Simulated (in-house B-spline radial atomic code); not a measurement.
# Th³²⁺: ionisation energy by several methods

How far do functionals differ on the ionisation energy of Th³²⁺? Each run solves Th³²⁺ and then the next ion ([Kr] 4d10 4f11).

Program: in-house B-spline radial atomic code version 1. Level of theory: Dirac-Coulomb, several functionals; spherical all-electron atom at the radial basis limit. These are calculated values, not measurements, unless marked.

### 1 The system

- element: thorium (Z = 90)
- charge: +32
- electrons: 58
- configuration: [Kr] 4d10 4f12
- nucleus: Fermi, rms radius 5.785 fm

Outer shells as boxes (Hund's rule):

[Kr] 4d10 4f12
```
[Kr] core
4d [↑↓][↑↓][↑↓][↑↓][↑↓]
4f [↑↓][↑↓][↑↓][↑↓][↑↓][↑ ][↑ ]
```

The boxes only draw the filling; these runs are spin-restricted and spherical.

### 2 PBEsol, a GGA

Settings, as recorded:

```ini
Z = 90
electrons = 58.0
configuration = [Kr] 4d10 4f12
hamiltonian = dirac
method = pbesol
spin_polarised = False
nucleus = fermi
rms_radius = 5.7848
mass_number = 232
atomic_mass = 232.038053606
speed_of_light = 137.035999084
```

Main fields of the result record, rounded:

```text
status: converged
scf [iteration, energy, orbital gradient]:
  - [1, -25849.6606174, 5.77]
  - [2, -25981.4742867, 2.68]
  - [3, -26015.8214737, 0.768]
  - [4, -26018.8408169, 0.221]
  - [5, -26019.009763, 0.0978]
  - [6, -26019.068132, 0.00381]
  - [7, -26019.0681852, 0.000103]
  - [8, -26019.0681853, 1.25e-06]
  - [9, -26019.0681853, 2.15e-08]
energy [hartree]: {"total": -26019.0681853, "kinetic": 31532.6851851, "nuclear": -64653.3746711, "coulomb": 7515.66722445, "xc": -414.04592377}
breit [hartree]: {"gaunt": 38.38722, "retardation": -4.038912, "frequency_dependence": -0.8847508}
qed [hartree]: {"self_energy": 30.77268, "uehling": -7.424542, "wichmann_kroll": 0.3852238}
recoil [hartree]: 0.03563223
total_with_corrections [hartree]: -25961.8356327
orbitals [hartree, bohr; first row names the columns]:
  - ["name", "occ", "eps", "<r>", "<r^2>", "<1/r>", "r_max", "density_at_nucleus", "small_component", "breit_shift", "self_energy", "hyperfine_A/g_I (MHz)"]
  - ["1s1/2", 2.0, -4066.2184, 0.01411, 0.00027885, 117.77, 0.0084557, 1856800.0, 0.12084, 17.336, 11.776, 396180000.0]
  - ["2s1/2", 2.0, -783.15229, 0.058467, 0.0041193, 29.658, 0.050212, 310020.0, 0.028385, 2.3738, 1.9305, 61272000.0]
  - ["2p1/2", 2.0, -756.83167, 0.047445, 0.0028476, 29.638, 0.036008, 32251.0, 0.02855, 3.7666, 0.25671, 20397000.0]
  - ["2p3/2", 4.0, -630.62759, 0.05739, 0.0040135, 22.222, 0.04468, "-", 0.024351, 2.3857, 0.25374, 1487800.0]
  - ["3s1/2", 2.0, -222.9, 0.15187, 0.026547, 10.839, 0.14143, 73650.0, 0.0097454, 0.56607, 0.4602, 14383000.0]
  - ["3p1/2", 2.0, -210.80337, 0.14274, 0.023866, 10.756, 0.13099, 8635.9, 0.0097096, 0.84924, 0.078467, 4893900.0]
  - ["3p3/2", 4.0, -181.77336, 0.16056, 0.029959, 8.799, 0.14822, "-", 0.0084814, 0.54688, 0.070978, 356530.0]
  - ["3d3/2", 4.0, -162.23778, 0.13855, 0.022513, 8.7024, 0.11411, "-", 0.0083719, 0.4812, -0.00067063, 188580.0]
  - ["3d5/2", 6.0, -156.26101, 0.14384, 0.024138, 8.2982, 0.11872, "-", 0.00806, 0.37651, 0.012807, 70998.0]
  - ["4s1/2", 2.0, -81.212306, 0.32651, 0.12034, 4.7213, 0.31305, 20551.0, 0.0036209, 0.16181, 0.1277, 4001400.0]
  - ["4p1/2", 2.0, -75.750107, 0.32424, 0.11959, 4.6224, 0.3087, 2413.0, 0.003532, 0.23089, 0.021126, 1334400.0]
  - ["4p3/2", 4.0, -67.926231, 0.35728, 0.1447, 3.9579, 0.34114, "-", 0.0030825, 0.14472, 0.019064, 97039.0]
  - ["4d3/2", 4.0, -59.110014, 0.35153, 0.1419, 3.7974, 0.32788, "-", 0.0028961, 0.11625, 0.00020688, 47757.0]
  - ["4d5/2", 6.0, -57.615783, 0.36106, 0.14942, 3.6599, 0.33708, "-", 0.002788, 0.089447, 0.0035118, 17941.0]
  - ["4f5/2", 5.1429, -46.138195, 0.34256, 0.13543, 3.4299, 0.2839, "-", 0.0024836, 0.06022, -0.00073249, 9160.1]
  - ["4f7/2", 6.8571, -45.732904, 0.34689, 0.13868, 3.3796, 0.28776, "-", 0.0024405, 0.047173, 0.00059695, 4882.1]
sum_r [bohr^k]: {"-1": 718.4947, "1": 13.56178, "2": 4.656308}
density_at_nucleus [bohr^-3]: 4608604.0
ionisation_energy [hartree]: 47.053055
ionisation_energy_with_corrections [hartree]: 47.0460132
```

Run time: 1 s. Hardware: 1 thread, shared host.

The run also solves the next ion with the same method; the record keeps the difference, ionisation_energy.

### 3 OLYP, a GGA

Settings: those of step 2 with these lines changed.

```diff
@@ -4,3 +4,3 @@
 hamiltonian = dirac
-method = pbesol
+method = optx,lyp
 spin_polarised = False
```

Results of the run:

```text
status: converged
iterations: 9
energy [hartree]: {"total": -26033.6641411, "kinetic": 31551.4277013, "nuclear": -64677.724751, "coulomb": 7521.52981452, "xc": -428.896905851}
breit [hartree]: {"gaunt": 38.41114, "retardation": -4.041909, "frequency_dependence": -0.8852055}
qed [hartree]: {"self_energy": 30.78779, "uehling": -7.428746, "wichmann_kroll": 0.3853809}
recoil [hartree]: 0.03564468
total_with_corrections [hartree]: -25976.4000393
orbitals [hartree, bohr; first row names the columns]:
  - ["name", "occ", "eps", "<r>"]
  - ["1s1/2", 2.0, -4067.2332, 0.014108]
  - ["2s1/2", 2.0, -783.7125, 0.058454]
  - ["2p1/2", 2.0, -757.33952, 0.04744]
  - ["2p3/2", 4.0, -631.103, 0.05738]
  - ["3s1/2", 2.0, -223.15924, 0.15182]
  - ["3p1/2", 2.0, -211.05216, 0.14269]
  - ["3p3/2", 4.0, -182.00216, 0.1605]
  - ["3d3/2", 4.0, -162.49456, 0.13848]
  - ["3d5/2", 6.0, -156.50837, 0.14377]
  - ["4s1/2", 2.0, -81.356235, 0.32631]
  - ["4p1/2", 2.0, -75.888728, 0.32403]
  - ["4p3/2", 4.0, -68.054188, 0.35693]
  - ["4d3/2", 4.0, -59.23894, 0.35108]
  - ["4d5/2", 6.0, -57.740351, 0.36057]
  - ["4f5/2", 5.1429, -46.254657, 0.34199]
  - ["4f7/2", 6.8571, -45.847622, 0.34631]
sum_r [bohr^k]: {"-1": 718.7655, "1": 13.54671, "2": 4.644301}
ionisation_energy [hartree]: 47.1699746
ionisation_energy_with_corrections [hartree]: 47.162927
```

Wall time 1 s (1 thread, shared host).

### 4 The ladder

| method | rung | total energy (hartree) | ΔSCF (eV) | with Breit, QED, recoil (eV) | −ε highest (eV) | corrected ΔSCF less tabulated (eV) |
| --- | --- | --- | --- | --- | --- | --- |
| PBEsol | GGA | -26019.0682 | 1280.38 | 1280.19 | 1244.46 (4f7/2) | +40.19 |
| OLYP | GGA | -26033.6641 | 1283.56 | 1283.37 | 1247.58 (4f7/2) | +43.37 |

What this shows: Tables give 1240 ± 60 eV (tabulated theoretical; NIST Atomic Spectra Database) for the ionisation energy. PBEsol misses by +40.19 eV, the least, and OLYP by +43.37 eV (3.5 %), the most. The table's own uncertainty is as large as these misses, so the order means little. All methods miss on the same side by much the same amount, which points to something that they share. Open shells are averaged (over orientations, and over spins where the run is restricted), while tables refer to the lowest levels.

Members of this set that are not shown: 2 used exact exchange with fractional occupations of an open shell, which is unsound here.

What each method cost (CPU seconds, one thread, shared host; runs marked * also made radial tables):

| method | CPU time | miss (eV) |
| --- | --- | --- |
| OLYP | 1 s | +43.37 |
| PBEsol | 1 s | +40.19 |
